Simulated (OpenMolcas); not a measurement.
# Re⁴⁺ among point charges: CASSCF and CASPT2 levels and susceptibility, part 2 of 2

How does a field of 6 point charges split the states of Re⁴⁺, and what χT follows?

OpenMolcas 26.06; ANO-RCC-VDZP, DKH2, active space 3 electrons in 5 orbitals (5d), orbitals: per spin and parity. Surroundings: 6 point charges of -1 e arranged as a trigonal antiprism (D3d), 1.95 Å from the ion, with a polar angle of 55.8° against the regular 54.74°. The steps go on from the part before.

## (6) CASPT2: IPEA 0.25, imaginary shift 0.1 (closed shells correlated: 5s 5p)

File a.inp:

```
>>> COPY JOB001 $Project.JobIph
&CASPT2
Multistate=10 1 2 3 4 5 6 7 8 9 10
NoMult
Frozen=14 16
IPEA=0.25
Imaginary=0.1
MaxIter=60
WThr=0.0 0.3 0.05
PrWF=0.5
NoMix
>>> COPY JOB002 $Project.JobIph
&CASPT2
Multistate=40 1 2 3 4 5 6 7 8 9 10 11 12 13 14 15 16 17 18 19 20 21 22
23 24 25 26 27 28 29 30 31 32 33 34 35 36 37 38 39 40
NoMult
Frozen=14 16
IPEA=0.25
Imaginary=0.1
MaxIter=60
WThr=0.0 0.3 0.05
PrWF=0.5
NoMix
```

What it wrote:

```text
Orbital specifications:
      -----------------------

      Symmetry species                           1   2
                                                ag  au
      Frozen orbitals                           14  16
      Inactive orbitals                          1   3
      Active orbitals                            5   0
      Secondary orbitals                        16  13
      Deleted orbitals                           0   0
      Number of basis functions                 36  32
Type of calculation                        SS-CASPT2
      Fock operator                              state-specific
      IPEA shift                                 0.25
      Real shift                                 0.00
      Imaginary shift                            0.10
      The input orbitals will be transformed to quasi-canonical
Reference energy:      -16679.9011494084
      E2 (Non-variational):      -0.1746515927
      Shift correction:          -0.0000569726
      E2 (Variational):          -0.1747085653
      Total energy:          -16680.0758579737
      Residual norm:              0.0000009567
      Reference weight:           0.97118
      Contributions to the CASPT2 correlation energy
      Active & Virtual Only:         -0.0091690319
      One Inactive Excited:          -0.0740131023
      Two Inactive Excited:          -0.0914694585
Reference energy:      -16679.8675691435
      E2 (Non-variational):      -0.1752988686
      Shift correction:          -0.0000578356
      E2 (Variational):          -0.1753567041
      Total energy:          -16680.0429258476
      Residual norm:              0.0000000391
      Reference weight:           0.97089
      Contributions to the CASPT2 correlation energy
      Active & Virtual Only:         -0.0091301994
      One Inactive Excited:          -0.0747672800
      Two Inactive Excited:          -0.0914013892
::    CASPT2 Root  1     Total energy: -16680.07585797
::    CASPT2 Root  2     Total energy: -16680.04292585
::    CASPT2 Root  3     Total energy: -16680.04125931
::    CASPT2 Root  4     Total energy: -16680.04122712
::    CASPT2 Root  5     Total energy: -16680.01917972
::    CASPT2 Root  6     Total energy: -16680.01906654
::    CASPT2 Root  7     Total energy: -16680.01638877
::    CASPT2 Root  8     Total energy: -16679.98340428
::    CASPT2 Root  9     Total energy: -16679.97646470
::    CASPT2 Root 10     Total energy: -16679.97661600
Orbital specifications:
      -----------------------

      Symmetry species                           1   2
                                                ag  au
      Frozen orbitals                           14  16
      Inactive orbitals                          1   3
      Active orbitals                            5   0
      Secondary orbitals                        16  13
      Deleted orbitals                           0   0
      Number of basis functions                 36  32
Type of calculation                        SS-CASPT2
      Fock operator                              state-specific
      IPEA shift                                 0.25
      Real shift                                 0.00
      Imaginary shift                            0.10
      The input orbitals will be transformed to quasi-canonical
Reference energy:      -16679.8316605488
      E2 (Non-variational):      -0.1805093587
      Shift correction:          -0.0000972654
      E2 (Variational):          -0.1806066241
      Total energy:          -16680.0122671729
      Residual norm:              0.0000007619
      Reference weight:           0.96806
      Contributions to the CASPT2 correlation energy
      Active & Virtual Only:         -0.0128917724
      One Inactive Excited:          -0.0749477485
      Two Inactive Excited:          -0.0926698378
Reference energy:      -16679.8316605476
      E2 (Non-variational):      -0.1804668350
      Shift correction:          -0.0001048804
      E2 (Variational):          -0.1805717154
      Total energy:          -16680.0122322630
      Residual norm:              0.0000008819
      Reference weight:           0.96784
      Contributions to the CASPT2 correlation energy
      Active & Virtual Only:         -0.0129892089
      One Inactive Excited:          -0.0747667383
      Two Inactive Excited:          -0.0927108878
::    CASPT2 Root  1     Total energy: -16680.01226717
::    CASPT2 Root  2     Total energy: -16680.01223226
::    CASPT2 Root  3     Total energy: -16680.00963875
::    CASPT2 Root  4     Total energy: -16680.00840377
::    CASPT2 Root  5     Total energy: -16680.00844021
::    CASPT2 Root  6     Total energy: -16679.99072925
::    CASPT2 Root  7     Total energy: -16679.99106870
::    CASPT2 Root  8     Total energy: -16679.98792537
::    CASPT2 Root  9     Total energy: -16679.98887531
::    CASPT2 Root 10     Total energy: -16679.97612552
::    CASPT2 Root 11     Total energy: -16679.97401224
::    CASPT2 Root 12     Total energy: -16679.97403829
::    CASPT2 Root 13     Total energy: -16679.97515718
::    CASPT2 Root 14     Total energy: -16679.97514654
::    CASPT2 Root 15     Total energy: -16679.97377119
::    CASPT2 Root 16     Total energy: -16679.96631530
::    CASPT2 Root 17     Total energy: -16679.96615448
::    CASPT2 Root 18     Total energy: -16679.95885371
::    CASPT2 Root 19     Total energy: -16679.95781761
::    CASPT2 Root 20     Total energy: -16679.95771483
::    CASPT2 Root 21     Total energy: -16679.93755968
::    CASPT2 Root 22     Total energy: -16679.93497009
::    CASPT2 Root 23     Total energy: -16679.93492915
::    CASPT2 Root 24     Total energy: -16679.93883595
::    CASPT2 Root 25     Total energy: -16679.93766540
::    CASPT2 Root 26     Total energy: -16679.93764352
::    CASPT2 Root 27     Total energy: -16679.91556457
::    CASPT2 Root 28     Total energy: -16679.91561923
::    CASPT2 Root 29     Total energy: -16679.92075033
::    CASPT2 Root 30     Total energy: -16679.91377579
```

This run took 6 s in all on 1 thread, shared host.

SS-CASPT2: lowest energy less the reference's lowest, -0.1747 hartree; reference weights 0.959 to 0.971.

States without spin-orbit coupling:

| state | degeneracy | E (cm-1) | free-ion L (%) |
| --- | --- | --- | --- |
| 4A2 | 1 | 0 | F (100) |
| 4A1 | 1 | 7228 | F (100) |
| 4E | 2 | 7597 | F (100) |
| 4E | 2 | 12452 | F (89) |
| 4A2 | 1 | 13052 | F (90) |
| 2E | 2 | 13960 | G (69) |
| 2A2 | 1 | 14533 | G (52) |
| 2E | 2 | 14800 | G (53) |
| 2E | 2 | 18646 | D (40) |
| 2A1 | 1 | 19090 | G (42) |
| 2A1 | 1 | 19299 | G (94) |
| 4A2 | 1 | 20291 | P (90) |
| 4E | 2 | 21798 | P (89) |
| 2A1 | 1 | 21889 | H (50) |
| 2E | 2 | 22102 | H (49) |
| 2E | 2 | 22350 | H (55) |
| 2A2 | 1 | 22405 | H (53) |
| 2E | 2 | 24059 | H (52) |
| 2A2 | 1 | 25679 | P (50) |
| 2E | 2 | 25918 | P (46) |
| 2A1 | 1 | 30073 | D (62) |
| 2E | 2 | 30332 | D (57) |
| 2A2 | 1 | 30353 | H (73) |
| 2E | 2 | 30926 | H (73) |

With spin-orbit coupling:

```json
{"E (cm-1)": "0", "Degeneracy": "2", "Label": "E3/2", "2S+1": "4", "g": "0.00 0.00 1.52"}
{"E (cm-1)": "310", "Degeneracy": "2", "Label": "E1/2", "2S+1": "4", "g": "0.83 0.83 1.12"}
{"E (cm-1)": "7250", "Degeneracy": "2", "Label": "E1/2", "2S+1": "4", "g": "0.58 0.58 2.63"}
{"E (cm-1)": "7300", "Degeneracy": "2", "Label": "E3/2", "2S+1": "4", "g": "0.00 0.00 2.85"}
{"E (cm-1)": "9390", "Degeneracy": "2", "Label": "E1/2", "2S+1": "4", "g": "0.13 0.13 0.43"}
{"E (cm-1)": "11800", "Degeneracy": "2", "Label": "E1/2", "2S+1": "4", "g": "1.29 1.29 5.00"}
{"E (cm-1)": "11970", "Degeneracy": "2", "Label": "E1/2", "2S+1": "4", "g": "0.32 0.32 5.22"}
{"E (cm-1)": "12020", "Degeneracy": "2", "Label": "E3/2", "2S+1": "4", "g": "0.00 0.00 3.84"}
{"E (cm-1)": "13340", "Degeneracy": "2", "Label": "E3/2", "2S+1": "2", "g": "0.00 0.00 1.36"}
{"E (cm-1)": "13350", "Degeneracy": "2", "Label": "E1/2", "2S+1": "2", "g": "0.04 0.04 2.17"}
{"E (cm-1)": "14710", "Degeneracy": "2", "Label": "E1/2", "2S+1": "4", "g": "1.68 1.68 1.72"}
{"E (cm-1)": "15230", "Degeneracy": "2", "Label": "E1/2", "2S+1": "2", "g": "0.82 0.82 2.07"}
{"E (cm-1)": "15300", "Degeneracy": "2", "Label": "E3/2", "2S+1": "2", "g": "0.00 0.00 3.00"}
{"E (cm-1)": "17490", "Degeneracy": "2", "Label": "E1/2", "2S+1": "4", "g": "1.98 1.98 2.06"}
{"E (cm-1)": "17940", "Degeneracy": "2", "Label": "E1/2", "2S+1": "2", "g": "2.24 3.08 3.08"}
{"E (cm-1)": "18850", "Degeneracy": "2", "Label": "E3/2", "2S+1": "2", "g": "0.00 0.00 2.49"}
{"E (cm-1)": "19110", "Degeneracy": "2", "Label": "E1/2", "2S+1": "2", "g": "0.19 1.63 1.63"}
{"E (cm-1)": "21880", "Degeneracy": "2", "Label": "E3/2", "2S+1": "4", "g": "0.00 0.00 1.41"}
{"E (cm-1)": "22250", "Degeneracy": "2", "Label": "E1/2", "2S+1": "4", "g": "1.16 1.16 1.24"}
{"E (cm-1)": "22960", "Degeneracy": "2", "Label": "E1/2", "2S+1": "2", "g": "0.41 0.45 0.45"}
{"E (cm-1)": "23280", "Degeneracy": "2", "Label": "E1/2", "2S+1": "4", "g": "0.39 3.18 3.18"}
{"E (cm-1)": "23310", "Degeneracy": "2", "Label": "E3/2", "2S+1": "4", "g": "0.00 0.00 4.36"}
{"E (cm-1)": "24970", "Degeneracy": "2", "Label": "E1/2", "2S+1": "2", "g": "1.22 1.22 2.11"}
{"E (cm-1)": "25470", "Degeneracy": "2", "Label": "E1/2", "2S+1": "2", "g": "0.50 1.75 1.75"}
```

Powder χT (cm³ K/mol): 0.07 at 2 K, 0.07 at 5 K, 0.08 at 10 K, 0.08 at 20 K, 0.10 at 50 K, 0.14 at 100 K, 0.16 at 150 K, 0.18 at 200 K, 0.20 at 250 K, 0.21 at 300 K.

## (7) The methods side by side

A. CASSCF
B. SS-CASPT2, IPEA 0.25, imaginary shift 0.1 (closed shells correlated: 5s 5p)

| method | ground state | first state of that spin (cm-1) | first gap with spin-orbit (cm-1) | χT at 300 K |
| --- | --- | --- | --- | --- |
| A | 4A2 | 4A1 7370 | 294.6 | 0.23 |
| B | 4A2 | 4A1 7228 | 305.5 | 0.21 |

## (8) Outcome

The summary covers parts 1 to 2.

```
                                            quantity                                                                        value
                                              method  SS-CASPT2, IPEA 0.25, imaginary shift 0.1 (closed shells correlated: 5s 5p)
                              spin-free ground state                                              4A2, 1-fold in its orbital part
first state of the same spin within the active space                                                             4A1 at 7230 cm⁻¹
                                        lowest level                                            2-fold E3/2, g = 0.00, 0.00, 1.52
                                          next level                                                                   305.5 cm⁻¹
                                         χT at 300 K                                                               0.21 cm³ K/mol
                           effective moment at 300 K                                                                      1.30 μB
```

Cost by method:

| method | time of its own steps | time with the reference |
| --- | --- | --- |
| A. CASSCF | 12 s | 12 s |
| B. SS-CASPT2, IPEA 0.25, imaginary shift 0.1, +5s 5p | 6 s | 18 s |

Times are of one thread on a shared host.

**Reading.** The spin-free ground state (4A2) comes to 100 % from free-ion F terms and keeps the highest spin of the shell. χT at 300 K is 0.21, against 1.88 cm³ K/mol for the spin alone, so spin-orbit coupling lowers it. CASPT2 does not keep the components of a term degenerate, and the means are used. The field of point charges can differ much from that of real complexes. This is an electrostatic model: the charges have no orbitals.
